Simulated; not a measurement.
# SnH4+ (doublet): correlated methods under varied settings at a displaced geometry (v2)

Aim: run SnH4+ (doublet) at one geometry under a spread of methods and options, and see what each costs and gives.

Computed with an electronic-structure code, Gaussian basis. Level: the settings change from run to run.

13 further runs of the same task are left out: 6 that didn't finish, 7 set aside as unsound or not needed.

**1. The geometry**

The geometry is a PBE0/def2-TZVP stationary point (not a proven minimum) with its atoms shifted at random (size 0.100 Å). No spin-orbit coupling is included. Elements past krypton take def2 core potentials.

5 atoms, charge 1, spin multiplicity 2.

Atoms are counted from 1 here; the program's logs count them from 0.

Bond lengths: Sn1–H2 1.693 Å, Sn1–H3 1.776 Å, Sn1–H4 1.662 Å, Sn1–H5 1.816 Å. Angles: H2–Sn1–H3 95.6°, H2–Sn1–H4 96.4°, H2–Sn1–H5 150.9°, H3–Sn1–H4 137.4°, H3–Sn1–H5 94.8°, H4–Sn1–H5 94.2°.

As a file:

```
Sn    0.0030    0.0016    0.0004
H     0.4142    1.1616    1.1622
H    -0.6673   -1.1708    1.1543
H    -0.5764    1.0715   -1.1316
H     0.4750   -1.2494   -1.2282
```

**2. CCSDT(Q) on ROHF/def2-SVP**

in.yaml

```yaml
crystal:
  periodic: [false, false, false]
  atoms:
    - {symbol: Sn, position_ang: [0.003009, 0.001589, 0.000366]}
    - {symbol: H, position_ang: [0.414243, 1.161567, 1.162249]}
    - {symbol: H, position_ang: [-0.667330, -1.170787, 1.154338]}
    - {symbol: H, position_ang: [-0.576400, 1.071517, -1.131569]}
    - {symbol: H, position_ang: [0.475048, -1.249392, -1.228172]}
basis:
  gaussian: {orbitals: def2-SVP}
total_charge: 1
magnetization: {spin_polarized: false, initial_magnetization: 1}
hamiltonian: {pseudopotentials: {relativity: scalar}}
correlation: {method: ccsdt_q, electrons: outside_noble_gas}
scf: {omitted_lower_state_checks: [cluster_reference]}
```

Launch:

```bash
$ dft run in.yaml --threads 1 --pin off --events-out ev --progress --plain --max-ram 2393MiB
```

What it wrote:

```text
Functional definition: HF
  name "HF"
  cite "Fock, Z. Phys. 61, 126 (1930) doi:10.1007/BF01340294"
  parent pbe
  exchange = exact_x
  correlation = 0
these checks for a lower state are left out or cut short: cluster_reference
981 factors; integrals over basis functions are off by at most 1.7e-7 eV
mean field evaluation 1: about -5856.2868 eV, gradient 7.2e0 eV
mean field evaluation 2: about -5856.2941 eV, gradient 7.2e0 eV
mean field evaluation 4: about -5856.6183 eV, gradient 4.5e-1 eV
mean field evaluation 8: about -5856.6269 eV, gradient 5.0e-2 eV
mean field evaluation 16: about -5856.4743 eV, gradient 2.0e0 eV
mean field evaluation 32: about -5856.5897 eV, gradient 5.2e-1 eV
mean field -5856.62713301 eV, -215.2270773737 hartree, gradient 3.0e-6 eV, S^2 0.750000; 4 other end points of the search recorded, 0 dependent functions left out
9 core orbitals not correlated: weight in the atoms' cores, before any rotation towards them, 0.997 or more for the frozen orbitals, at most 0.002 for the correlated occupied ones
reference -5856.62713301 eV, -215.2270773737 hartree; 4, 3 occupied and 33, 34 virtual orbitals, 981 factors
second order -2.61601955 eV of doubles, -0.12230586 eV of singles
cycle   1  -3.29737802 eV  change   -5.5e-1 eV  update   7.4e-2
cycle   2  -3.65910942 eV  change   -3.6e-1 eV  update   3.6e-2
cycle   3  -3.68010501 eV  change   -2.1e-2 eV  update   1.4e-2
cycle   4  -3.69749154 eV  change   -1.7e-2 eV  update   9.4e-3
cycle   5  -3.70109428 eV  change   -3.6e-3 eV  update   4.9e-3
cycle   6  -3.69854404 eV  change    2.6e-3 eV  update   2.3e-3
cycle   7  -3.70009279 eV  change   -1.5e-3 eV  update   1.3e-3
cycle   8  -3.69998982 eV  change    1.0e-4 eV  update   5.2e-4
cycle   9  -3.69953930 eV  change    4.5e-4 eV  update   2.4e-4
cycle  10  -3.69967930 eV  change   -1.4e-4 eV  update   1.2e-4
cycle  11  -3.69972842 eV  change   -4.9e-5 eV  update   4.7e-5
cycle  12  -3.69971876 eV  change    9.7e-6 eV  update   1.7e-5
cycle  13  -3.69970054 eV  change    1.8e-5 eV  update   8.2e-6
cycle  14  -3.69969449 eV  change    6.0e-6 eV  update   3.8e-6
cycle  15  -3.69969698 eV  change   -2.5e-6 eV  update   2.1e-6
cycle  16  -3.69969777 eV  change   -7.9e-7 eV  update   1.1e-6
cycle  17  -3.69969706 eV  change    7.1e-7 eV  update   6.2e-7
cycle  18  -3.69969634 eV  change    7.3e-7 eV  update   3.5e-7
perturbative correction -0.00234798 eV, -0.0000862867 hartree
Total energy: -5860.32917733 eV, -215.3631249931 hartree
Relativity: scalar
Checks for a lower state left out: cluster_reference
```

Run time: 12 s. Hardware: 1 thread of Arm Neoverse V2, shared host.

From the report: correlation -3.7020 eV; T1 0.035; largest double amplitude 0.07.

**3. CCSDT(Q) on UHF/def2-SVP**

in.yaml, as its differences from that of step 2:

```diff
@@ -11,5 +11,4 @@
 total_charge: 1
-magnetization: {spin_polarized: false, initial_magnetization: 1}
-hamiltonian: {pseudopotentials: {relativity: scalar}}
+magnetization: {spin_polarized: true, initial_magnetization: 1}
 correlation: {method: ccsdt_q, electrons: outside_noble_gas}
-scf: {omitted_lower_state_checks: [cluster_reference]}
+scf: {lower_state_search: off}
```

The command is unchanged.

What it wrote:

```text
Functional definition: HF
  name "HF"
  cite "Fock, Z. Phys. 61, 126 (1930) doi:10.1007/BF01340294"
  parent pbe
  exchange = exact_x
  correlation = 0
these checks for a lower state are left out or cut short: stability, starts, cluster_reference, orbital_swaps, neighbouring_geometries, increment
981 factors; integrals over basis functions are off by at most 1.7e-7 eV
mean field evaluation 1: about -5856.3239 eV, gradient 6.1e0 eV
mean field evaluation 2: about -5856.3313 eV, gradient 6.1e0 eV
mean field evaluation 4: about -5856.8770 eV, gradient 1.1e0 eV
mean field evaluation 8: about -5856.9340 eV, gradient 2.7e-1 eV
mean field evaluation 16: about -5856.9463 eV, gradient 2.8e-6 eV
mean field -5856.94628830 eV, -215.2388061143 hartree, gradient 3.1e-6 eV, S^2 0.823451; 0 other end points of the search recorded, 0 dependent functions left out
9 core orbitals not correlated: weight in the atoms' cores, before any rotation towards them, 0.998 or more for the frozen orbitals, at most 0.002 for the correlated occupied ones
reference -5856.94628830 eV, -215.2388061143 hartree; 4, 3 occupied and 33, 34 virtual orbitals, 981 factors
second order -2.35694337 eV of doubles, -0.00000000 eV of singles
cycle   1  -2.88215910 eV  change   -5.3e-1 eV  update   7.6e-2
cycle   2  -3.28164800 eV  change   -4.0e-1 eV  update   4.4e-2
cycle   3  -3.33900693 eV  change   -5.7e-2 eV  update   2.2e-2
cycle   4  -3.36861129 eV  change   -3.0e-2 eV  update   1.3e-2
cycle   5  -3.37756881 eV  change   -9.0e-3 eV  update   7.8e-3
cycle   6  -3.37812088 eV  change   -5.5e-4 eV  update   3.7e-3
cycle   7  -3.38129521 eV  change   -3.2e-3 eV  update   1.9e-3
cycle   8  -3.38160939 eV  change   -3.1e-4 eV  update   7.9e-4
cycle   9  -3.38077694 eV  change    8.3e-4 eV  update   3.4e-4
cycle  10  -3.38103746 eV  change   -2.6e-4 eV  update   1.6e-4
cycle  11  -3.38108483 eV  change   -4.7e-5 eV  update   8.1e-5
cycle  12  -3.38106397 eV  change    2.1e-5 eV  update   3.6e-5
cycle  13  -3.38101812 eV  change    4.6e-5 eV  update   1.6e-5
cycle  14  -3.38100168 eV  change    1.6e-5 eV  update   7.4e-6
cycle  15  -3.38100421 eV  change   -2.5e-6 eV  update   4.1e-6
cycle  16  -3.38100539 eV  change   -1.2e-6 eV  update   2.2e-6
cycle  17  -3.38100458 eV  change    8.1e-7 eV  update   1.2e-6
cycle  18  -3.38100334 eV  change    1.2e-6 eV  update   7.6e-7
cycle  19  -3.38100338 eV  change   -3.9e-8 eV  update   4.5e-7
cycle  20  -3.38100417 eV  change   -7.8e-7 eV  update   2.5e-7
cycle  21  -3.38100444 eV  change   -2.7e-7 eV  update   1.1e-7
perturbative correction -0.00272475 eV, -0.0001001328 hartree
Total energy: -5860.33001750 eV, -215.3631558686 hartree
Checks for a lower state left out: stability, starts, cluster_reference, orbital_swaps, neighbouring_geometries, increment
```

Run time: 12 s. Hardware: 1 thread of Arm Neoverse V2, shared host.

From the report: ⟨S²⟩ of the determinant 0.823 (pure doublet: 0.75); correlation -3.3837 eV; T1 0.047; largest double amplitude 0.07.

**4. CCSDT on ROHF/def2-SVP**

in.yaml, as its differences from that of step 3:

```diff
@@ -11,4 +11,5 @@
 total_charge: 1
-magnetization: {spin_polarized: true, initial_magnetization: 1}
-correlation: {method: ccsdt_q, electrons: outside_noble_gas}
-scf: {lower_state_search: off}
+magnetization: {spin_polarized: false, initial_magnetization: 1}
+correlation: {method: ccsdt, electrons: outside_noble_gas, diis_vectors: 2}
+accuracy: high
+scf: {lower_state_search: light}
```

The command is unchanged.

What it wrote:

```text
Functional definition: HF
  name "HF"
  cite "Fock, Z. Phys. 61, 126 (1930) doi:10.1007/BF01340294"
  parent pbe
  exchange = exact_x
  correlation = 0
1121 factors; integrals over basis functions are off by at most 2.6e-9 eV
mean field evaluation 1: about -5856.2535 eV, gradient 7.1e0 eV
mean field evaluation 2: about -5856.2889 eV, gradient 7.2e0 eV
mean field evaluation 4: about -5856.6179 eV, gradient 4.5e-1 eV
mean field evaluation 8: about -5856.6230 eV, gradient 2.0e-1 eV
mean field evaluation 16: about -5856.6266 eV, gradient 6.4e-9 eV
mean field evaluation 32: about -5856.6265 eV, gradient 2.3e-2 eV
mean field evaluation 64: about -5856.5821 eV, gradient 3.9e-1 eV
mean field evaluation 96: about -5854.5923 eV, gradient 5.5e0 eV
mean field -5856.62660120 eV, -215.2270578302 hartree, gradient 2.9e-8 eV, S^2 0.750000; 5 other end points of the search recorded, 0 dependent functions left out
mean field evaluation 128: about -5856.9430 eV, gradient 2.5e-1 eV
9 core orbitals not correlated: weight in the atoms' cores, before any rotation towards them, 0.997 or more for the frozen orbitals, at most 0.002 for the correlated occupied ones
reference -5856.62660120 eV, -215.2270578302 hartree; 4, 3 occupied and 33, 34 virtual orbitals, 1121 factors
second order -2.61590238 eV of doubles, -0.12229072 eV of singles
cycle   1  -3.29719884 eV  change   -5.5e-1 eV  update   7.4e-2
cycle   2  -3.65888961 eV  change   -3.6e-1 eV  update   3.6e-2
cycle   3  -3.67987915 eV  change   -2.1e-2 eV  update   1.4e-2
cycle   4  -3.70217322 eV  change   -2.2e-2 eV  update   9.4e-3
cycle   5  -3.70778080 eV  change   -5.6e-3 eV  update   5.7e-3
cycle   6  -3.70516978 eV  change    2.6e-3 eV  update   3.3e-3
cycle   7  -3.70152213 eV  change    3.6e-3 eV  update   2.1e-3
cycle   8  -3.70096880 eV  change    5.5e-4 eV  update   9.8e-4
cycle   9  -3.69998655 eV  change    9.8e-4 eV  update   6.6e-4
cycle  10  -3.69970361 eV  change    2.8e-4 eV  update   3.8e-4
cycle  11  -3.69962236 eV  change    8.1e-5 eV  update   2.4e-4
cycle  12  -3.69959605 eV  change    2.6e-5 eV  update   1.6e-4
cycle  13  -3.69952542 eV  change    7.1e-5 eV  update   7.8e-5
cycle  14  -3.69950113 eV  change    2.4e-5 eV  update   5.8e-5
cycle  15  -3.69946584 eV  change    3.5e-5 eV  update   4.3e-5
cycle  16  -3.69945304 eV  change    1.3e-5 eV  update   2.9e-5
cycle  17  -3.69945193 eV  change    1.1e-6 eV  update   1.8e-5
cycle  18  -3.69945476 eV  change   -2.8e-6 eV  update   1.1e-5
cycle  19  -3.69945711 eV  change   -2.3e-6 eV  update   6.4e-6
cycle  20  -3.69946057 eV  change   -3.5e-6 eV  update   4.3e-6
cycle  21  -3.69946321 eV  change   -2.6e-6 eV  update   2.6e-6
cycle  22  -3.69946383 eV  change   -6.2e-7 eV  update   1.1e-6
cycle  23  -3.69946424 eV  change   -4.1e-7 eV  update   8.1e-7
cycle  24  -3.69946460 eV  change   -3.6e-7 eV  update   5.7e-7
cycle  25  -3.69946465 eV  change   -4.8e-8 eV  update   3.8e-7
cycle  26  -3.69946457 eV  change    7.8e-8 eV  update   2.3e-7
cycle  27  -3.69946454 eV  change    2.5e-8 eV  update   9.3e-8
cycle  28  -3.69946450 eV  change    4.8e-8 eV  update   6.1e-8
cycle  29  -3.69946449 eV  change    8.4e-9 eV  update   4.1e-8
cycle  30  -3.69946446 eV  change    2.8e-8 eV  update   3.3e-8
cycle  31  -3.69946442 eV  change    4.1e-8 eV  update   3.2e-8
cycle  32  -3.69946440 eV  change    2.0e-8 eV  update   1.7e-8
cycle  33  -3.69946438 eV  change    1.8e-8 eV  update   1.0e-8
cycle  34  -3.69946438 eV  change    3.1e-9 eV  update   4.7e-9
cycle  35  -3.69946438 eV  change  -2.0e-10 eV  update   2.3e-9
cycle  36  -3.69946438 eV  change  -9.4e-10 eV  update   1.1e-9
cycle  37  -3.69946438 eV  change  -4.7e-10 eV  update  6.4e-10
cycle  38  -3.69946438 eV  change  -3.5e-10 eV  update  4.1e-10
cycle  39  -3.69946438 eV  change  -2.2e-10 eV  update  2.9e-10
Total energy: -5860.32606558 eV, -215.3630106385 hartree
```

Wall time 20 s (1 thread of Arm Neoverse V2, shared host).

From the report: correlation -3.6995 eV; T1 0.035; largest double amplitude 0.07.

**5. CCSDT(Q)/def2-SVP**

in.yaml, as its differences from that of step 4:

```diff
@@ -12,4 +12,5 @@
 magnetization: {spin_polarized: false, initial_magnetization: 1}
-correlation: {method: ccsdt, electrons: outside_noble_gas, diis_vectors: 2}
-accuracy: high
-scf: {lower_state_search: light}
+hamiltonian: {xc: {name: r2SCAN}, pseudopotentials: {relativity: none}}
+correlation: {method: ccsdt_q, electrons: outside_noble_gas}
+scf: {omitted_lower_state_checks: [cluster_reference]}
+output: {forces: true}
```

Same command.

What it wrote:

```text
Functional definition: r2SCAN
  name "r2SCAN"
  cite "Furness, Kaplan, Ning, Perdew & Sun, J. Phys. Chem. Lett. 11, 8208 (2020) doi:10.1021/acs.jpclett.0c02405"
  cite "Furness, Kaplan, Ning, Perdew & Sun, J. Phys. Chem. Lett. 11, 9248 (2020) doi:10.1021/acs.jpclett.0c03077"
  parent r2scan
  parameter k0 = 0.174
  parameter k1 = 0.065
  parameter a1 = 4.9479
  exchange = r2scan_x(k0 = k0, k1 = k1, a1 = a1)
  correlation = r2scan_c
these checks for a lower state are left out or cut short: cluster_reference
981 factors; integrals over basis functions are off by at most 1.7e-7 eV
mean field evaluation 1: about -5886.4102 eV, gradient 7.1e0 eV
mean field evaluation 2: about -5886.4026 eV, gradient 7.1e0 eV
mean field evaluation 4: about -5886.5501 eV, gradient 3.7e0 eV
mean field evaluation 8: about -5886.6498 eV, gradient 7.1e-2 eV
mean field evaluation 16: about -5886.6498 eV, gradient 8.6e-5 eV
mean field -5886.64984079 eV, -216.3303915343 hartree, gradient 3.5e-6 eV, S^2 0.750000; 0 other end points of the search recorded, 0 dependent functions left out
9 core orbitals not correlated: weight in the atoms' cores, before any rotation towards them, 0.997 or more for the frozen orbitals, at most 0.002 for the correlated occupied ones
reference -5856.25188147 eV, -215.2132871340 hartree; 4, 3 occupied and 33, 34 virtual orbitals, 981 factors
second order -2.79234582 eV of doubles, -0.30643523 eV of singles
cycle   1  -3.60099336 eV  change   -5.0e-1 eV  update   6.9e-2
cycle   2  -3.93124237 eV  change   -3.3e-1 eV  update   3.3e-2
cycle   3  -3.94934512 eV  change   -1.8e-2 eV  update   1.1e-2
cycle   4  -3.95747695 eV  change   -8.1e-3 eV  update   5.3e-3
cycle   5  -3.95999888 eV  change   -2.5e-3 eV  update   2.1e-3
cycle   6  -3.95902157 eV  change    9.8e-4 eV  update   1.0e-3
cycle   7  -3.95947004 eV  change   -4.5e-4 eV  update   5.1e-4
cycle   8  -3.95956097 eV  change   -9.1e-5 eV  update   2.4e-4
cycle   9  -3.95937016 eV  change    1.9e-4 eV  update   1.2e-4
cycle  10  -3.95938903 eV  change   -1.9e-5 eV  update   7.1e-5
cycle  11  -3.95940699 eV  change   -1.8e-5 eV  update   3.6e-5
cycle  12  -3.95940293 eV  change    4.1e-6 eV  update   1.1e-5
cycle  13  -3.95939331 eV  change    9.6e-6 eV  update   4.8e-6
cycle  14  -3.95938854 eV  change    4.8e-6 eV  update   1.9e-6
cycle  15  -3.95938863 eV  change   -9.0e-8 eV  update   8.1e-7
perturbative correction -0.00266071 eV, -0.0000977792 hartree
the calculation of the forces begins
Total energy: -5860.21393081 eV, -215.3588897615 hartree
Atom 0 at     0.003009     0.001589     0.000366 Å, force    -0.118504    -1.236147     0.146790 eV/Å
Atom 1 at     0.414243     1.161567     1.162249 Å, force     0.424011     0.307304     0.481476 eV/Å
Atom 2 at    -0.667330    -1.170787     1.154338 Å, force     0.097270    -0.041358    -0.160959 eV/Å
Atom 3 at    -0.576400     1.071517    -1.131569 Å, force    -0.430179     0.693142    -0.925259 eV/Å
Atom 4 at     0.475048    -1.249392    -1.228172 Å, force     0.027401     0.277059     0.457951 eV/Å
Dipole moment:     0.036863    -0.071434    -0.011302 e Å
Checks for a lower state left out: cluster_reference
```

Wall time 61 s (1 thread of Arm Neoverse V2, shared host); peak memory 1 GiB.

From the report: correlation -3.9620 eV; T1 0.032; largest double amplitude 0.08. The orbitals are Kohn-Sham ones, so correlation energy and T1 don't compare with those on Hartree-Fock orbitals.

**6. CCSDT(Q) on UHF/def2-SVP**

in.yaml, as its differences from that of step 5:

```diff
@@ -11,6 +11,5 @@
 total_charge: 1
-magnetization: {spin_polarized: false, initial_magnetization: 1}
-hamiltonian: {xc: {name: r2SCAN}, pseudopotentials: {relativity: none}}
+magnetization: {spin_polarized: true, initial_magnetization: 1}
 correlation: {method: ccsdt_q, electrons: outside_noble_gas}
-scf: {omitted_lower_state_checks: [cluster_reference]}
+accuracy: high
 output: {forces: true}
```

Launched as before.

What it wrote:

```text
Functional definition: HF
  name "HF"
  cite "Fock, Z. Phys. 61, 126 (1930) doi:10.1007/BF01340294"
  parent pbe
  exchange = exact_x
  correlation = 0
1121 factors; integrals over basis functions are off by at most 2.6e-9 eV
mean field evaluation 1: about -5856.2911 eV, gradient 6.1e0 eV
mean field evaluation 2: about -5856.3266 eV, gradient 6.1e0 eV
mean field evaluation 4: about -5856.8774 eV, gradient 1.1e0 eV
mean field evaluation 8: about -5856.9339 eV, gradient 2.7e-1 eV
mean field evaluation 16: about -5856.9463 eV, gradient 1.3e-8 eV
mean field evaluation 32: about -5856.9463 eV, gradient 2.0e-2 eV
mean field evaluation 64: about -5855.9355 eV, gradient 5.4e0 eV
mean field evaluation 96: about -5854.4631 eV, gradient 9.6e-3 eV
mean field evaluation 128: about -5854.7634 eV, gradient 8.7e-1 eV
mean field -5856.94628832 eV, -215.2388061150 hartree, gradient 2.2e-8 eV, S^2 0.823451; 7 other end points of the search recorded, 0 dependent functions left out
determinant -5856.94628832 eV, -215.2388061150 hartree, with singles and doubles -5860.22517319 eV, -215.3593029115 hartree
determinant -5854.53943121 eV, -215.1503557475 hartree, with singles and doubles -5858.10535543 eV, -215.2814010457 hartree
determinant -5854.46307036 eV, -215.1475495382 hartree, with singles and doubles -5858.03176717 eV, -215.2786967268 hartree
9 core orbitals not correlated: weight in the atoms' cores, before any rotation towards them, 0.998 or more for the frozen orbitals, at most 0.002 for the correlated occupied ones
reference -5856.94628832 eV, -215.2388061150 hartree; 4, 3 occupied and 33, 34 virtual orbitals, 1121 factors
second order -2.35694344 eV of doubles, -0.00000000 eV of singles
cycle   1  -2.88215917 eV  change   -5.3e-1 eV  update   7.6e-2
cycle   2  -3.28164798 eV  change   -4.0e-1 eV  update   4.4e-2
cycle   3  -3.33900693 eV  change   -5.7e-2 eV  update   2.2e-2
cycle   4  -3.36861127 eV  change   -3.0e-2 eV  update   1.3e-2
cycle   5  -3.37756883 eV  change   -9.0e-3 eV  update   7.8e-3
cycle   6  -3.37812108 eV  change   -5.5e-4 eV  update   3.7e-3
cycle   7  -3.38129516 eV  change   -3.2e-3 eV  update   1.9e-3
cycle   8  -3.38160939 eV  change   -3.1e-4 eV  update   7.9e-4
cycle   9  -3.38077679 eV  change    8.3e-4 eV  update   3.4e-4
cycle  10  -3.38103756 eV  change   -2.6e-4 eV  update   1.6e-4
cycle  11  -3.38108474 eV  change   -4.7e-5 eV  update   8.1e-5
cycle  12  -3.38106391 eV  change    2.1e-5 eV  update   3.6e-5
cycle  13  -3.38101807 eV  change    4.6e-5 eV  update   1.6e-5
cycle  14  -3.38100175 eV  change    1.6e-5 eV  update   7.4e-6
cycle  15  -3.38100416 eV  change   -2.4e-6 eV  update   4.1e-6
cycle  16  -3.38100536 eV  change   -1.2e-6 eV  update   2.2e-6
cycle  17  -3.38100461 eV  change    7.6e-7 eV  update   1.2e-6
cycle  18  -3.38100339 eV  change    1.2e-6 eV  update   7.6e-7
cycle  19  -3.38100340 eV  change   -9.7e-9 eV  update   4.5e-7
cycle  20  -3.38100425 eV  change   -8.5e-7 eV  update   2.5e-7
cycle  21  -3.38100447 eV  change   -2.2e-7 eV  update   1.1e-7
cycle  22  -3.38100450 eV  change   -2.3e-8 eV  update   5.9e-8
cycle  23  -3.38100453 eV  change   -3.3e-8 eV  update   3.4e-8
cycle  24  -3.38100454 eV  change   -5.7e-9 eV  update   2.9e-8
cycle  25  -3.38100454 eV  change   -5.8e-9 eV  update   1.3e-8
cycle  26  -3.38100455 eV  change   -3.8e-9 eV  update   6.1e-9
cycle  27  -3.38100454 eV  change    1.6e-9 eV  update   2.8e-9
cycle  28  -3.38100454 eV  change    1.3e-9 eV  update   1.1e-9
cycle  29  -3.38100454 eV  change   1.6e-10 eV  update  4.6e-10
perturbative correction -0.00272475 eV, -0.0001001328 hartree
the calculation of the forces begins
Total energy: -5860.33001761 eV, -215.3631558729 hartree
Atom 0 at     0.003009     0.001589     0.000366 Å, force    -0.118148    -1.235791     0.146666 eV/Å
Atom 1 at     0.414243     1.161567     1.162249 Å, force     0.420774     0.300794     0.475600 eV/Å
Atom 2 at    -0.667330    -1.170787     1.154338 Å, force     0.100584    -0.035995    -0.166066 eV/Å
Atom 3 at    -0.576400     1.071517    -1.131569 Å, force    -0.427165     0.687631    -0.920155 eV/Å
Atom 4 at     0.475048    -1.249392    -1.228172 Å, force     0.023955     0.283361     0.463956 eV/Å
Dipole moment:     0.036398    -0.072695    -0.011532 e Å
```

Wall time 95 s (1 thread of Arm Neoverse V2, shared host); peak memory 1.7 GiB.

From the report: ⟨S²⟩ of the determinant 0.823 (pure doublet: 0.75); correlation -3.3837 eV; T1 0.047; largest double amplitude 0.07.

**7. All runs side by side**

Where basis and cores are those of an earlier UCCSDT(Q)/def2-SVP run (-5860.3300 eV), and the state is the same kind, the miss against it is given.

| level | correlated | functions | energy (eV) | from UCCSDT(Q) (meV) | time |
| --- | --- | --- | --- | --- | --- |
| CCSDT(Q) on ROHF/def2-SVP (relativity set) | outside noble gas | 46 | -5860.3292 |  | 12 s |
| CCSDT(Q) on UHF/def2-SVP | outside noble gas | 46 | -5860.3300 | 0.0 | 12 s |
| CCSDT on ROHF/def2-SVP | outside noble gas | 46 | -5860.3261 | 4.0 | 20 s |
| CCSDT(Q)/def2-SVP (on r2SCAN orbitals) | outside noble gas | 46 | -5860.2139 |  | 61 s |
| CCSDT(Q) on UHF/def2-SVP | outside noble gas | 46 | -5860.3300 | 0.0 | 95 s |

**8. Outcome**

| quantity | value |
| --- | --- |
| runs | 5 |
| quickest | CCSDT(Q) on UHF/def2-SVP, 12 s |
| slowest | CCSDT(Q) on UHF/def2-SVP, 95 s |

In words: Total energies in different bases, with other cores or another treatment of relativity can't be set against each other. Among the correlated runs with a miss given, it spans -0 to +4 meV.
